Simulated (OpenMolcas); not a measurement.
# Au⁶⁺ among point charges: CASSCF and CASPT2 levels and susceptibility, part 2 of 2

Aim: the splitting of the states of Au⁶⁺ in the field of 3 point charges, its lowest levels with spin-orbit coupling and its magnetic susceptibility.

OpenMolcas 26.06; ANO-RCC-VDZP, DKH2, active space 5 electrons in 5 orbitals (5d), orbitals: per spin and parity. Surroundings: 3 point charges of -2 e arranged as a planar triangle (D3h), 1.92 Å from the ion. Earlier steps stand in the parts before.

**7. CASPT2: IPEA 0.25, imaginary shift 0.1 (closed shells correlated: 4f 5s 5p)**

Contents of a.inp:

```
>>> COPY JOB001 $Project.JobIph
&CASPT2
Multistate=1 1
Frozen=23
IPEA=0.25
Imaginary=0.1
MaxIter=60
WThr=0.0 0.3 0.05
PrWF=0.5
NoMix
>>> COPY JOB002 $Project.JobIph
&CASPT2
Multistate=24 1 2 3 4 5 6 7 8 9 10 11 12 13 14 15 16 17 18 19 20 21 22
23 24
NoMult
Frozen=23
IPEA=0.25
Imaginary=0.1
MaxIter=60
WThr=0.0 0.3 0.05
PrWF=0.5
NoMix
>>> COPY JOB003 $Project.JobIph
&CASPT2
Multistate=75 1 2 3 4 5 6 7 8 9 10 11 12 13 14 15 16 17 18 19 20 21 22
23 24 25 26 27 28 29 30 31 32 33 34 35 36 37 38 39 40 41 42 43 44 45 46
47 48 49 50 51 52 53 54 55 56 57 58 59 60 61 62 63 64 65 66 67 68 69 70
71 72 73 74 75
NoMult
Frozen=23
IPEA=0.25
Imaginary=0.1
MaxIter=60
WThr=0.0 0.3 0.05
PrWF=0.5
NoMix
```

On the command line:

```console
OMP_NUM_THREADS=1 MOLCAS_MEM=1689 MOLCAS_PROJECT=a pymolcas a.inp > a.log
```

Standard output:

```text
Orbital specifications:
      -----------------------

      Symmetry species                           1
                                                 a
      Frozen orbitals                           23
      Inactive orbitals                         11
      Active orbitals                            5
      Secondary orbitals                        20
      Deleted orbitals                           0
      Number of basis functions                 59
Type of calculation                        SS-CASPT2
      Fock operator                              state-specific
      IPEA shift                                 0.25
      Real shift                                 0.00
      Imaginary shift                            0.10
      The input orbitals will be transformed to quasi-canonical
Reference energy:      -18994.8752151046
      E2 (Non-variational):      -0.1820578258
      Shift correction:          -0.0000554316
      E2 (Variational):          -0.1821132574
      Total energy:          -18995.0573283620
      Residual norm:              0.0000007515
      Reference weight:           0.97043
      Contributions to the CASPT2 correlation energy
      Active & Virtual Only:         -0.0315925630
      One Inactive Excited:          -0.0880450384
      Two Inactive Excited:          -0.0624202245
::    CASPT2 Root  1     Total energy: -18995.05732836
Orbital specifications:
      -----------------------

      Symmetry species                           1
                                                 a
      Frozen orbitals                           23
      Inactive orbitals                         11
      Active orbitals                            5
      Secondary orbitals                        20
      Deleted orbitals                           0
      Number of basis functions                 59
Type of calculation                        SS-CASPT2
      Fock operator                              state-specific
      IPEA shift                                 0.25
      Real shift                                 0.00
      Imaginary shift                            0.10
      The input orbitals will be transformed to quasi-canonical
Reference energy:      -18994.7532091211
      E2 (Non-variational):      -0.1897098460
      Shift correction:          -0.0000607873
      E2 (Variational):          -0.1897706333
      Total energy:          -18994.9429797544
      Residual norm:              0.0000002887
      Reference weight:           0.96881
      Contributions to the CASPT2 correlation energy
      Active & Virtual Only:         -0.0346238591
      One Inactive Excited:          -0.0908400555
      Two Inactive Excited:          -0.0642459313
Reference energy:      -18994.7531142331
      E2 (Non-variational):      -0.1897452448
      Shift correction:          -0.0000609239
      E2 (Variational):          -0.1898061688
      Total energy:          -18994.9429204019
      Residual norm:              0.0000002887
      Reference weight:           0.96879
      Contributions to the CASPT2 correlation energy
      Active & Virtual Only:         -0.0346451645
      One Inactive Excited:          -0.0908518225
      Two Inactive Excited:          -0.0642482579
::    CASPT2 Root  1     Total energy: -18994.94297975
::    CASPT2 Root  2     Total energy: -18994.94292040
::    CASPT2 Root  3     Total energy: -18994.94145434
::    CASPT2 Root  4     Total energy: -18994.94135982
::    CASPT2 Root  5     Total energy: -18994.93850109
::    CASPT2 Root  6     Total energy: -18994.93850112
::    CASPT2 Root  7     Total energy: -18994.91900014
::    CASPT2 Root  8     Total energy: -18994.91901024
::    CASPT2 Root  9     Total energy: -18994.91833970
::    CASPT2 Root 10     Total energy: -18994.91878223
::    CASPT2 Root 11     Total energy: -18994.91878222
::    CASPT2 Root 12     Total energy: -18994.90354465
::    CASPT2 Root 13     Total energy: -18994.90361001
::    CASPT2 Root 14     Total energy: -18994.90074937
::    CASPT2 Root 15     Total energy: -18994.89306937
::    CASPT2 Root 16     Total energy: -18994.87370796
::    CASPT2 Root 17     Total energy: -18994.87370824
::    CASPT2 Root 18     Total energy: -18994.83127355
::    CASPT2 Root 19     Total energy: -18994.80676128
::    CASPT2 Root 20     Total energy: -18994.80676092
::    CASPT2 Root 21     Total energy: -18994.80405496
::    CASPT2 Root 22     Total energy: -18994.80397608
::    CASPT2 Root 23     Total energy: -18994.78939269
::    CASPT2 Root 24     Total energy: -18994.78948908
Orbital specifications:
      -----------------------

      Symmetry species                           1
                                                 a
      Frozen orbitals                           23
      Inactive orbitals                         11
      Active orbitals                            5
      Secondary orbitals                        20
      Deleted orbitals                           0
      Number of basis functions                 59
Type of calculation                        SS-CASPT2
      Fock operator                              state-specific
      IPEA shift                                 0.25
      Real shift                                 0.00
      Imaginary shift                            0.10
      The input orbitals will be transformed to quasi-canonical
Reference energy:      -18994.6837649433
      E2 (Non-variational):      -0.1910244715
      Shift correction:          -0.0000628536
      E2 (Variational):          -0.1910873251
      Total energy:          -18994.8748522684
      Residual norm:              0.0000001689
      Reference weight:           0.96844
      Contributions to the CASPT2 correlation energy
      Active & Virtual Only:         -0.0334906470
      One Inactive Excited:          -0.0957933895
      Two Inactive Excited:          -0.0617404350
Reference energy:      -18994.6819008891
      E2 (Non-variational):      -0.1901368666
      Shift correction:          -0.0000600985
      E2 (Variational):          -0.1901969651
      Total energy:          -18994.8720978542
      Residual norm:              0.0000001639
      Reference weight:           0.96883
      Contributions to the CASPT2 correlation energy
      Active & Virtual Only:         -0.0331087611
      One Inactive Excited:          -0.0951009526
      Two Inactive Excited:          -0.0619271529
::    CASPT2 Root  1     Total energy: -18994.87485227
::    CASPT2 Root  2     Total energy: -18994.87209785
::    CASPT2 Root  3     Total energy: -18994.87209347
::    CASPT2 Root  4     Total energy: -18994.87249850
::    CASPT2 Root  5     Total energy: -18994.87249698
::    CASPT2 Root  6     Total energy: -18994.87084956
::    CASPT2 Root  7     Total energy: -18994.87076030
::    CASPT2 Root  8     Total energy: -18994.87039936
::    CASPT2 Root  9     Total energy: -18994.87040185
::    CASPT2 Root 10     Total energy: -18994.85695073
::    CASPT2 Root 11     Total energy: -18994.85695083
::    CASPT2 Root 12     Total energy: -18994.85584128
::    CASPT2 Root 13     Total energy: -18994.85584110
::    CASPT2 Root 14     Total energy: -18994.86224995
::    CASPT2 Root 15     Total energy: -18994.86224491
::    CASPT2 Root 16     Total energy: -18994.86290313
::    CASPT2 Root 17     Total energy: -18994.86283748
::    CASPT2 Root 18     Total energy: -18994.85687384
::    CASPT2 Root 19     Total energy: -18994.85687412
::    CASPT2 Root 20     Total energy: -18994.85623867
::    CASPT2 Root 21     Total energy: -18994.85303380
::    CASPT2 Root 22     Total energy: -18994.85304791
::    CASPT2 Root 23     Total energy: -18994.85590788
::    CASPT2 Root 24     Total energy: -18994.84069601
::    CASPT2 Root 25     Total energy: -18994.84067949
::    CASPT2 Root 26     Total energy: -18994.84680598
::    CASPT2 Root 27     Total energy: -18994.84680586
::    CASPT2 Root 28     Total energy: -18994.83563181
::    CASPT2 Root 29     Total energy: -18994.83560650
::    CASPT2 Root 30     Total energy: -18994.83545567
```

This run took 27 s in all on 1 thread of Intel Xeon Platinum 8488C (Sapphire Rapids), shared host.

SS-CASPT2: lowest energy less the reference's lowest, -0.1821 hartree; reference weights 0.963 to 0.970.

Spin-free states, with their symmetry labels:

```
state  degeneracy  E (cm-1)  free-ion L (%)
  6A1           1         0         S (100)
  4A2           1     25097          G (83)
  4A1           1     25110          G (83)
   4E           2     25442          G (68)
   4E           2     26080          D (35)
   4E           2     30358         G (100)
   4E           2     30407          G (70)
  4A1           1     30504         G (100)
   4E           2     33744          D (69)
  4A2           1     34365         P (100)
  4A1           1     36051         D (100)
  2A1           1     40049          I (80)
   4E           2     40300          P (53)
   2E           2     40566          I (86)
  2A1           1     40653          I (71)
  2A2           1     40654          I (71)
   2E           2     40937          I (79)
   2E           2     41026          I (66)
  2A1           1     42671          F (74)
  2A2           1     42686          F (74)
   2E           2     42815          F (43)
   2E           2     43978          I (96)
   2E           2     43995          D (27)
  2A2           1     44134          F (73)
```

With spin-orbit coupling:

```json
{"E (cm-1)": "0", "Degeneracy": "2", "Label": "E1/2", "2S+1": "6", "g": "1.84 5.51 5.51"}
{"E (cm-1)": "610", "Degeneracy": "2", "Label": "E3/2", "2S+1": "6", "g": "0.00 0.00 5.58"}
{"E (cm-1)": "1500", "Degeneracy": "2", "Label": "E1/2", "2S+1": "6", "g": "0.00 0.00 9.51"}
{"E (cm-1)": "15560", "Degeneracy": "2", "Label": "E1/2", "2S+1": "4", "g": "0.88 3.60 3.60"}
{"E (cm-1)": "17900", "Degeneracy": "2", "Label": "E3/2", "2S+1": "4", "g": "0.00 0.00 2.20"}
{"E (cm-1)": "21090", "Degeneracy": "2", "Label": "E1/2", "2S+1": "4", "g": "1.57 3.74 3.74"}
{"E (cm-1)": "23880", "Degeneracy": "2", "Label": "E1/2", "2S+1": "4", "g": "0.02 0.02 4.77"}
{"E (cm-1)": "24180", "Degeneracy": "2", "Label": "E3/2", "2S+1": "4", "g": "0.00 0.00 2.62"}
{"E (cm-1)": "25100", "Degeneracy": "2", "Label": "E1/2", "2S+1": "4", "g": "0.02 0.02 4.38"}
{"E (cm-1)": "26290", "Degeneracy": "2", "Label": "E1/2", "2S+1": "4", "g": "0.03 0.03 7.73"}
{"E (cm-1)": "27450", "Degeneracy": "2", "Label": "E1/2", "2S+1": "4", "g": "0.98 0.98 1.20"}
{"E (cm-1)": "29060", "Degeneracy": "2", "Label": "E3/2", "2S+1": "4", "g": "0.00 0.00 10.86"}
{"E (cm-1)": "29100", "Degeneracy": "2", "Label": "E3/2", "2S+1": "4", "g": "0.00 0.00 3.59"}
{"E (cm-1)": "29400", "Degeneracy": "2", "Label": "E1/2", "2S+1": "4", "g": "0.00 0.00 5.68"}
{"E (cm-1)": "30370", "Degeneracy": "2", "Label": "E1/2", "2S+1": "4", "g": "1.40 2.29 2.29"}
{"E (cm-1)": "30700", "Degeneracy": "2", "Label": "E3/2", "2S+1": "4", "g": "0.00 0.00 3.81"}
{"E (cm-1)": "31190", "Degeneracy": "2", "Label": "E1/2", "2S+1": "4", "g": "1.36 4.67 4.67"}
{"E (cm-1)": "31330", "Degeneracy": "2", "Label": "E1/2", "2S+1": "4", "g": "0.00 0.00 7.54"}
{"E (cm-1)": "32230", "Degeneracy": "2", "Label": "E1/2", "2S+1": "4", "g": "0.75 3.87 3.87"}
{"E (cm-1)": "32700", "Degeneracy": "2", "Label": "E1/2", "2S+1": "4", "g": "0.00 0.00 13.26"}
{"E (cm-1)": "33350", "Degeneracy": "2", "Label": "E3/2", "2S+1": "4", "g": "0.00 0.00 5.01"}
{"E (cm-1)": "34220", "Degeneracy": "2", "Label": "E1/2", "2S+1": "4", "g": "0.05 0.05 9.04"}
{"E (cm-1)": "34280", "Degeneracy": "2", "Label": "E1/2", "2S+1": "4", "g": "0.05 0.05 7.38"}
{"E (cm-1)": "34910", "Degeneracy": "2", "Label": "E1/2", "2S+1": "4", "g": "0.67 1.61 1.61"}
```

Powder χT (cm³ K/mol): 2.01 at 2 K, 2.02 at 5 K, 2.04 at 10 K, 2.08 at 20 K, 2.20 at 50 K, 2.39 at 100 K, 2.58 at 150 K, 2.75 at 200 K, 2.90 at 250 K, 3.03 at 300 K.

**8. The methods side by side**

A. CASSCF
B. SS-CASPT2, IPEA 0.25, imaginary shift 0.1 (closed shells correlated: 4f 5s 5p)

```
method  ground state  first gap with spin-orbit (cm-1)  χT at 300 K
     A           6A1                             487.9         3.27
     B           6A1                             606.9         3.03
```

**9. Outcome**

The summary covers parts 1 to 2.

```
                 quantity                                                                           value
                   method  SS-CASPT2, IPEA 0.25, imaginary shift 0.1 (closed shells correlated: 4f 5s 5p)
   spin-free ground state                                                 6A1, 1-fold in its orbital part
             lowest level                                               2-fold E1/2, g = 1.84, 5.51, 5.51
               next level                                                                      606.9 cm⁻¹
              χT at 300 K                                                                  3.03 cm³ K/mol
effective moment at 300 K                                                                         4.92 μB
```

Cost by method:

```
                                                 method  time of its own steps  time with the reference
                                              A. CASSCF                   36 s                     36 s
B. SS-CASPT2, IPEA 0.25, imaginary shift 0.1, +4f 5s 5p                   27 s                     63 s
```

Times are of one thread on a shared host.

In words: The spin-free ground state (6A1) comes to 100 % from free-ion S terms and keeps the highest spin of the shell. χT at 300 K is 3.03, against 4.39 cm³ K/mol for the spin alone, so spin-orbit coupling lowers it. An active space of the d shell alone favours high spin; real ions in strong fields can be low spin. CASPT2 does not keep the components of a term degenerate, and the means are used. The field of point charges can differ much from that of real complexes. With metal d orbitals alone active, the gaps between spin states are rough; where two lie within a few thousand cm-1, their order is open. Point charges carry no covalency, so the field is a model and not that of real ligands.
